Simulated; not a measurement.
# NbC: stress in a strained cell

NbC is deformed so: equal xy, yz and zx engineering shear strains of -1 %. What stress and forces result, by LAPW, PAW and all-electron datasets made for the crystal?

Program: an electronic-structure code. Level of theory: DFT PBE, scalar-relativistic. These are calculated values, not measurements.

## (1) The system as given

It takes space group Fm-3m (No. 225, cubic). The conventional cell has a = 4.400 Å, b = 4.400 Å, c = 4.400 Å, α = 90.00°, β = 90.00°, γ = 90.00°. Nb (site symmetry m-3m) is surrounded by 6 C at 2.20 Å. C (site symmetry m-3m) is surrounded by 6 Nb at 2.20 Å.

Coordinates:

```cif
data_structure
_symmetry_space_group_name_H-M 'Fm-3m'
_symmetry_Int_Tables_number 225
_cell_length_a 4.4000
_cell_length_b 4.4000
_cell_length_c 4.4000
_cell_angle_alpha 90.000
_cell_angle_beta 90.000
_cell_angle_gamma 90.000
_cell_volume 85.18
loop_
_atom_site_label
_atom_site_type_symbol
_atom_site_symmetry_multiplicity
_atom_site_Wyckoff_symbol
_atom_site_fract_x
_atom_site_fract_y
_atom_site_fract_z
_atom_site_occupancy
Nb1 Nb 4 a 0.00000 0.00000 0.00000 1
C1 C 4 b 0.50000 0.00000 0.00000 1
```

The file gives the conventional cell by its symmetry; the runs use the cell typed in the input.

Atoms are numbered in the order of the input: Nb1, C2.

## (2) The deformed structure

Space group Fm-3m before, R-3m after.

## (3) LAPW, all electrons

The input, input.yaml:

```yaml
crystal:
  lattice:
    - [-0.022, 2.189, 2.189]
    - [2.189, -0.022, 2.189]
    - [2.189, 2.189, -0.022]
  atoms:
    - { symbol: Nb, position: [0.0, 0.0, 0.0] }
    - { symbol: C, position: [0.5, 0.5, 0.5] }
kpoints:
  mp_grid: { grid: [14, 14, 14] }
  band_path:
    path:
      - [0.0, 0.0, 0.0]
      - [0.5, 0.5, 0.5]
      - [0.2525443832, 0.5, 0.7474556168]
      - [-0.2525443832, 0.2525443832, 0.5]
      - [0.0, 0.0, 0.5]
      - [0.0, 0.0, 0.0]
      - [-0.3762721916, 0.0, 0.3762721916]
      - [0.0, 0.3762721916, 0.6237278084]
      - [0.0, 0.5, 0.5]
    npoints: 5
scf:
  occupations: { method: fermi_dirac, width: 0.08 }
hamiltonian:
  xc: pbe
  pseudopotentials: { kind: all_electron, lapw: { basis_error: 0.00025 } }
output:
  forces: true
  stress: true
  eigenvalues: true
```

Launch:

```console
$ dft run input.yaml --threads 1 --pin off --max-ram 3072MiB --backend cpu --events-out ev --progress --plain --runs-dir out
```

The log of the run, shortened:

```text
LAPW: plane waves up to 9.519 Å⁻¹, error target 2.5e-4 eV per atom; small_component_spin mean_spin; C in spheres of 0.974 Å, 6 of its electrons in bands, Dirac shells []; Nb in spheres of 1.226 Å, 31 of its electrons in bands, Dirac shells []
[...]
Pseudopotentials: kind: all_electron
Pseudopotential: Nb, LAPW, valence charge 31, Koelling and Harmon's equation, gaussian nucleus
Pseudopotential: C, LAPW, valence charge 6, Koelling and Harmon's equation, gaussian nucleus
Functional definition: PBE
[...]
Crystal: 2 atoms, lattice volume = 21.294 Å³
Basis set: ecut = 345.2434758641114 eV, 325 PW (Γ), exchange–correlation at level 2
Bands: 23, of which v1, the nominal top of the filled ones, is band 19 counted from 1 (18 counted from 0)
Symmetry: 12 space group operations
Space group: R-3m (ITA 166), of the structure as read, at distance tolerance 2.8e-5 Å
k-points: 288 of 2744
[...]
SCF iter   1: F=—  HF=-104987.285227 eV  |F-HF|=—  |Δ(HF+E_count)|=         —  Δρ=1.85e-1  dr2=9.21e0  ethr=2.49e-2  ⟨swp⟩=2.0  Hψ=42216  notcnv=0
[...]
the basis was enlarged: its passes take 245.8 KiB over the memory plan, 1 of 1 planned eigensolver slots
[...]
SCF iter  10: F=-104983.606286 eV  HF=-104983.606286 eV  |F-HF|=4.51e-10  |Δ(HF+E_count)|=   5.87e-8  Δρ=4.13e-6  dr2=3.22e-9  ethr=7.02e-10  ⟨swp⟩=2.0  Hψ=21560  notcnv=0
[...]
NSCF: frozen V_eff on 41 k-points
SCF converged after 10 iterations
Free energy (F): -104983.606286 eV
[...]
E sigma→0 (E₀):  -104983.599330 eV
Entropy (-TS):   -0.013911 eV (-6.955 meV/atom)
Fermi energy:    21.753435 eV
[...]
--- Forces (eV/Å), atoms counted from 1 ---
  atom   1  Nb     0.00000000     0.00000000     0.00000000
  atom   2  C     -0.00000000    -0.00000000     0.00000000
[...]
--- Stress (GPa, compression-positive) ---
       19.507011       1.820452       1.820452
        1.820452      19.507011       1.820452
        1.820452       1.820452      19.507011
  P = ⅓ Tr σ = 19.5070 GPa (195.070 kbar)
--- Band table (eV; the first three rows and the last of 288) ---
[...]
```

Run time: 67 s. Hardware: 1 thread of Intel Xeon Platinum 8375C at 2.90GHz (Ice Lake), shared host; peak memory 1 GiB.

This run gives: pressure 19.51 GPa; no gap.

## (4) PAW on the default files

The input, input.yaml:

```yaml
crystal:
  lattice:
    - [-0.022, 2.189, 2.189]
    - [2.189, -0.022, 2.189]
    - [2.189, 2.189, -0.022]
  atoms:
    - { symbol: Nb, position: [0.0, 0.0, 0.0] }
    - { symbol: C, position: [0.5, 0.5, 0.5] }
kpoints:
  mp_grid: { grid: [14, 14, 14] }
scf:
  occupations: { method: fermi_dirac, width: 0.08 }
hamiltonian:
  xc: pbe
  pseudopotentials: { kind: paw }
output:
  forces: true
  stress: true
  eigenvalues: true
  efg: { contact_densities: true }
  write_density: true
  write_potential: true
  elf: true
  volumetric_format: npy
```

Launch:

```console
$ dft run input.yaml --threads 1 --pin off --max-ram 3072MiB --backend cpu --events-out ev --progress --plain --runs-dir out
```

The log of the run:

```text
Nb: output.efg is read without spin–orbit coupling, which moves field gradients at and beside such atoms by some per cent and up to a factor of two; PAW files take it under magnetization.noncollinear and magnetization.spin_orbit
Engine: dft
Pseudopotentials: kind: paw
Pseudopotential: Nb, paw, valence charge 13, recommended cutoff 420 eV (normal)
Pseudopotential: C, paw, valence charge 4, recommended cutoff 420 eV (normal)
Functional definition: PBE
  parameter kappa = 0.804
  parameter beta = 0.06672455060314922
  exchange = pbe_x(kappa = kappa, mu = beta*pi^2/3)
  correlation = pbe_c(beta = beta)
Crystal: 2 atoms, lattice volume = 21.294 Å³
Basis set: ecut = 420 eV, 411 PW (Γ), exchange–correlation on 48×48×48 points (8 copies of the dense FFT grid, shifted against one another)
Bands: 13, of which v1, the nominal top of the filled ones, is band 9 counted from 1 (8 counted from 0)
Symmetry: 12 space group operations
Space group: R-3m (ITA 166), of the structure as read, at distance tolerance 2.8e-5 Å
k-points: 288 of 2744
Non-local potential: Nb, projectors of the file, l = 0: 3, l = 1: 2, l = 2: 2, l = 3: 1
Non-local potential: C, projectors of the file, l = 0: 2, l = 1: 2, l = 2: 1
PAW form: soft (Blöchl's): semilocal exchange-correlation on the pseudo side does not see the compensation charge
PAW one-centre angular grid: Nb, 590 points (default); XC on 64 Gauss nodes
PAW one-centre angular grid: C, 110 points (default); XC on 64 Gauss nodes
Initial density: superposition of atomic densities (neutral atoms: chi_scale 0, normalization atom), corrected by the library's trained network
Initial wavefunctions: pseudopotential atomic-orbital guess
Functional: x = pbe(κ = 0.804, μ = 0.2195149727645171), c = pbe(β = 0.06672455060314922)
SCF iter   1: F=—  HF=-4804.247346 eV  |F-HF|=—  |Δ(HF+E_count)|=         —  Δρ=3.08e-3  dr2=2.19e-3  ethr=1.77e-3  ⟨swp⟩=5.1  Hψ=44542  notcnv=0  defer=50
automatic band count: the SCF goes on with 17 bands, as 13 were too few: the levels above may hold too much charge
preconditioner: auto → none  [metal: Δε(μ)=0.008 eV  Ē_g=14.499 eV  σ=0.080 eV  W_gap=0.02  n_scr=8 (ndim 8)  ℏωp=24.1 eV  f_vac=0.000  D(μ)=0.65/eV (n_scr^D=0)  sad-step TF]
SCF iter   2: F=—  HF=-4804.247076 eV  |F-HF|=—  |Δ(HF+E_count)|=   2.70e-4  Δρ=2.26e-3  dr2=1.30e-3  ethr=1.29e-5  ⟨swp⟩=1.3  Hψ=7513  notcnv=0  defer=62
SCF iter   3: F=—  HF=-4804.246870 eV  |F-HF|=—  |Δ(HF+E_count)|=   2.06e-4  Δρ=3.34e-4  dr2=2.92e-5  ethr=7.66e-6  ⟨swp⟩=1.4  Hψ=4436  notcnv=0  defer=62
SCF iter   4: F=—  HF=-4804.246863 eV  |F-HF|=—  |Δ(HF+E_count)|=   7.14e-6  Δρ=6.51e-5  dr2=6.43e-7  ethr=1.72e-7  ⟨swp⟩=2.3  Hψ=5874  notcnv=0  defer=62
iter 5 did not close the SCF: its close was put off for the readings that it lacked (scf_convergence_deferred on its scf_iter line)
SCF iter   5: F=-4804.246863 eV  HF=-4804.246863 eV  |F-HF|=1.58e-8  |Δ(HF+E_count)|=   4.10e-8  Δρ=1.77e-5  dr2=4.90e-8  ethr=3.78e-9  ⟨swp⟩=2.4  Hψ=6301  notcnv=0  defer=62
SCF iter   6: F=-4804.246863 eV  HF=-4804.246863 eV  |F-HF|=5.91e-11  |Δ(HF+E_count)|=   7.88e-9  Δρ=1.05e-6  dr2=1.74e-10  ethr=2.88e-10  ⟨swp⟩=8.1  Hψ=25753  notcnv=0
SCF 1 converged in 6 iterations: F = -4804.246863 eV  dr2 = 1.74e-10
SCF converged after 6 iterations
Free energy (F): -4804.246863 eV
Harris-Foulkes:  -4804.246863 eV  (|F-HF|=5.91e-11)
Internal energy: -4804.232942 eV  (E = F + TS)
E sigma→0 (E₀):  -4804.239902 eV
Entropy (-TS):   -0.013921 eV (-6.960 meV/atom)
Fermi energy:    19.849307 eV
--- Per-component energies (eV) ---
  E_band       = -16.561057
  E_kinetic    = 488.811713
  E_local      = -671.112196  (includes V_loc(G=0)·N_el)
  E_nonlocal   = 144.161566
  E_hartree    = 205.461318
  E_xc         = -226.522996
  E_vxc        = -276.461954  (∫ρ·V_xc dr)
  E_paw        = -3171.617790  (= ΣΔE_a)
  E_vpaw       = -112.882825  (= ΣTr[D̂ρ^β])
  E_aug_tail   = 0.000016  (compensation charges beyond the density's cutoff)
  E_ewald      = -1573.414573
  E_smearing   = -0.013921  (= −TS)
  E_closure    = 0.000000  (closes the sum)
  Σ components = -4804.246863   (vs F -4804.246863, Δ=0.00e0)
--- Forces (eV/Å), atoms counted from 1 ---
  atom   1  Nb     0.00000000     0.00000000    -0.00000000
  atom   2  C     -0.00000000    -0.00000000    -0.00000000
  max |Σ_I F_I| component: 3.29e-30 eV/Å
--- Stress (GPa, compression-positive) ---
       19.544965       1.819390       1.819390
        1.819390      19.544965       1.819390
        1.819390       1.819390      19.544965
  P = ⅓ Tr σ = 19.5450 GPa (195.450 kbar)
--- PAW observables at the nuclei: V_zz in 10²¹ V/m², potentials from the cell's mean, atoms counted from 1 ---
  atom   1  Nb V_zz =    -0.157406   η = 0.0000   by run symmetry: allowed
            electrostatic potential = -6145.662522 V   contact ρ = 540910.565079 e/Å³
  atom   2  C  V_zz =    -0.012409   η = 0.0000   by run symmetry: allowed
            electrostatic potential = -427.764854 V   contact ρ = 869.317347 e/Å³
--- Band table (eV; the first three rows and the last of 288) ---
  k-point 0: bands = ["-35.8416", "-11.5331", "-11.5331", "-11.5079", "6.1196", "18.3393", "18.3393", "18.5516", "19.4956", "19.4956", "19.6037", "20.2058", "20.2058", "27.9880", "29.7535", "42.7761", "42.7761"]
  k-point 1: bands = ["-35.8352", "-11.5838", "-11.5374", "-11.5150", "6.2580", "17.7619", "18.0670", "18.2424", "18.9048", "18.9884", "19.8630", "21.3392", "21.3673", "28.2201", "30.0830", "41.6833", "42.1153"]
  k-point 2: bands = ["-35.8172", "-11.7286", "-11.5493", "-11.5295", "6.6558", "16.6858", "17.0924", "17.2357", "19.1012", "19.2284", "20.3284", "22.9091", "22.9243", "28.7881", "30.9644", "39.8454", "40.4450"]
  k-point 287: bands = ["-35.7007", "-12.5329", "-11.6363", "-11.6363", "10.1012", "11.9496", "14.3259", "14.3259", "22.1850", "22.1850", "23.7181", "25.6354", "29.3506", "29.3506", "32.4795", "32.4795", "36.0213"]
```

Run time: 8.7 s. Hardware: 1 thread of Intel Xeon Platinum 8375C at 2.90GHz (Ice Lake), shared host; peak memory 0.46 GiB.

In short: pressure 19.54 GPa; no gap; Vzz Nb1 -0.16 (η = 0.00), C2 -0.01 (η = 0.00) (10²¹ V/m²).

The fields are shown in the conventional cell of this run's space group, carried over from its grid by interpolation.

Density in a lattice plane of the grid's cell (edges 3.13 and 7.54 Å, at 0.000 of the third edge), which holds Nb and C.

Ten even steps from '0' (0.15 e/Å³) to '9' (5.06 e/Å³):
```
9840000048
3210000012
0000000000
0000000000
0000000000
0000111000
0000111000
1100000001
3210000012
3310000013
3210000012
1100000001
0000111000
0000111000
0000000000
0000000000
0000000000
3210000012
9840000048
8961000169
```
Columns run along the first of these edges and rows up along the second, over one cell in 10 and 20 even steps from the bottom left corner. Atoms in the plane (fractional): Nb at (0.00, 0.00), C at (1.00, 0.50).

ELF in the same plane.

Ten even steps from ' ' (0.01) to '@' (0.78):
```
%%@@%%--::==::--%%@@
%%**----**%%**----**
....::**%%@@%%**::..
..::==++**##**++==::
::::::::------::::::
--::....------....::
##++--::--==--::--++
@@@@##--::::::--##@@
**%%@@**--..--**@@%%
  ==@@%%++--++%%@@==
**%%@@**--..--**@@%%
@@@@##--::::::--##@@
##++--::--==--::--++
--::....------....::
::::::::------::::::
..::==++**##**++==::
....::**%%@@%%**::..
%%**----**%%**----**
%%@@%%--::==::--%%@@
  **@@==::--::==@@**
```
Columns run along the first of these edges and rows up along the second, over one cell in 10 and 20 even steps from the bottom left corner. Atoms in the plane (fractional): Nb at (0.00, 0.00), C at (1.00, 0.50).

Both are smooth fields of the valence electrons: close to the nuclei they are not physical.

Outside the cores ELF peaks at 0.78 beside C, off the lines to its neighbours, 0.7 Å from C; 0.78 in the shell around C, 0.7 Å from C.

## (5) All-electron PAW on datasets made for the crystal

input.yaml, as its differences from that of step 4:

```diff
@@ -14,3 +14,3 @@
   xc: pbe
-  pseudopotentials: { kind: paw }
+  pseudopotentials: { kind: all_electron, datasets: crystal }
 output:
@@ -20,5 +20 @@
   efg: { contact_densities: true }
-  write_density: true
-  write_potential: true
-  elf: true
-  volumetric_format: npy
```

Launch:

```console
$ dft run input.yaml --threads 1 --pin off --max-ram 3072MiB --backend cpu --events-out ev --progress --plain --runs-dir out
```

The log of the run, shortened:

```text
[...]
band count auto-derived: 15 (N_el = 17.0; filled up to band 9; 13 by the electrons, moments and atoms)
Nb: output.efg is read without spin–orbit coupling, which moves field gradients at and beside such atoms by some per cent and up to a factor of two; PAW files take it under magnetization.noncollinear and magnetization.spin_orbit
[...]
Pseudopotentials: kind: all_electron
Pseudopotential: Nb, paw, valence charge 13, recommended cutoff 340 eV (normal), Koelling and Harmon's equation, gaussian nucleus
Pseudopotential: C, paw, valence charge 4, recommended cutoff 340 eV (normal), Koelling and Harmon's equation, gaussian nucleus
Functional definition: PBE
[...]
Crystal: 2 atoms, lattice volume = 21.294 Å³
Basis set: ecut = 340 eV, 307 PW (Γ), exchange–correlation on 40×40×40 points (8 copies of the dense FFT grid, shifted against one another)
[...]
--- Forces (eV/Å), atoms counted from 1 ---
  atom   1  Nb     0.00000000     0.00000000     0.00000000
  atom   2  C      0.00000000    -0.00000000     0.00000000
[...]
--- Stress (GPa, compression-positive) ---
       19.508148       1.820495       1.820495
        1.820495      19.508148       1.820495
        1.820495       1.820495      19.508148
  P = ⅓ Tr σ = 19.5081 GPa (195.081 kbar)
--- PAW observables at the nuclei: V_zz in 10²¹ V/m², potentials from the cell's mean, atoms counted from 1 ---
  atom   1  Nb V_zz =    -0.155480   η = 0.0000   by run symmetry: allowed
            electrostatic potential = -6145.706353 V   contact ρ = 540970.324391 e/Å³
  atom   2  C  V_zz =    -0.010782   η = 0.0000   by run symmetry: allowed
            electrostatic potential = -427.766043 V   contact ρ = 869.466970 e/Å³
--- Band table (eV; the first three rows and the last of 288) ---
  k-point 0: bands = ["-33.9393", "-9.6283", "-9.6283", "-9.6031", "8.0247", "20.2428", "20.2428", "20.4553", "21.3986", "21.3986", "21.5071", "22.1078", "22.1078", "29.9085"]
[...]
```

Wall time 23 s (1 thread of Intel Xeon Platinum 8375C at 2.90GHz (Ice Lake), shared host); peak memory 0.69 GiB.

In short: pressure 19.51 GPa; no gap; Vzz Nb1 -0.16 (η = 0.00), C2 -0.01 (η = 0.00) (10²¹ V/m²).

## (6) Side by side

Stress (GPa, compression positive):

| method | xx | yy | zz | yz | xz | xy |
| --- | --- | --- | --- | --- | --- | --- |
| LAPW | 19.51 | 19.51 | 19.51 | 1.82 | 1.82 | 1.82 |
| PAW | 19.54 | 19.54 | 19.54 | 1.82 | 1.82 | 1.82 |
| crystal datasets | 19.51 | 19.51 | 19.51 | 1.82 | 1.82 | 1.82 |

```
          method  pressure (GPa)  Vzz Nb1 (10²¹ V/m²)  Vzz C2 (10²¹ V/m²)  SCF cycles, all passes
            LAPW           19.51                    –                   –                      10
             PAW           19.54                -0.16               -0.01                       6
crystal datasets           19.51                -0.16               -0.01                       9
```

## (7) Summary of results

| quantity | value |
| --- | --- |
| pressure | LAPW 19.51, PAW 19.54, crystal datasets 19.51 GPa |
| largest shear or deviatoric stress (LAPW) | 1.82 GPa |

**Reading.** The largest part of the stress beyond the pressure is 1.82 GPa in size; the atoms are carried along and not relaxed. No run of the undeformed cell stands beside it, so the pressure holds what the given cell had before the change. PAW: stress within 0.04 GPa of LAPW. Crystal datasets: stress within 0.01 GPa of LAPW.
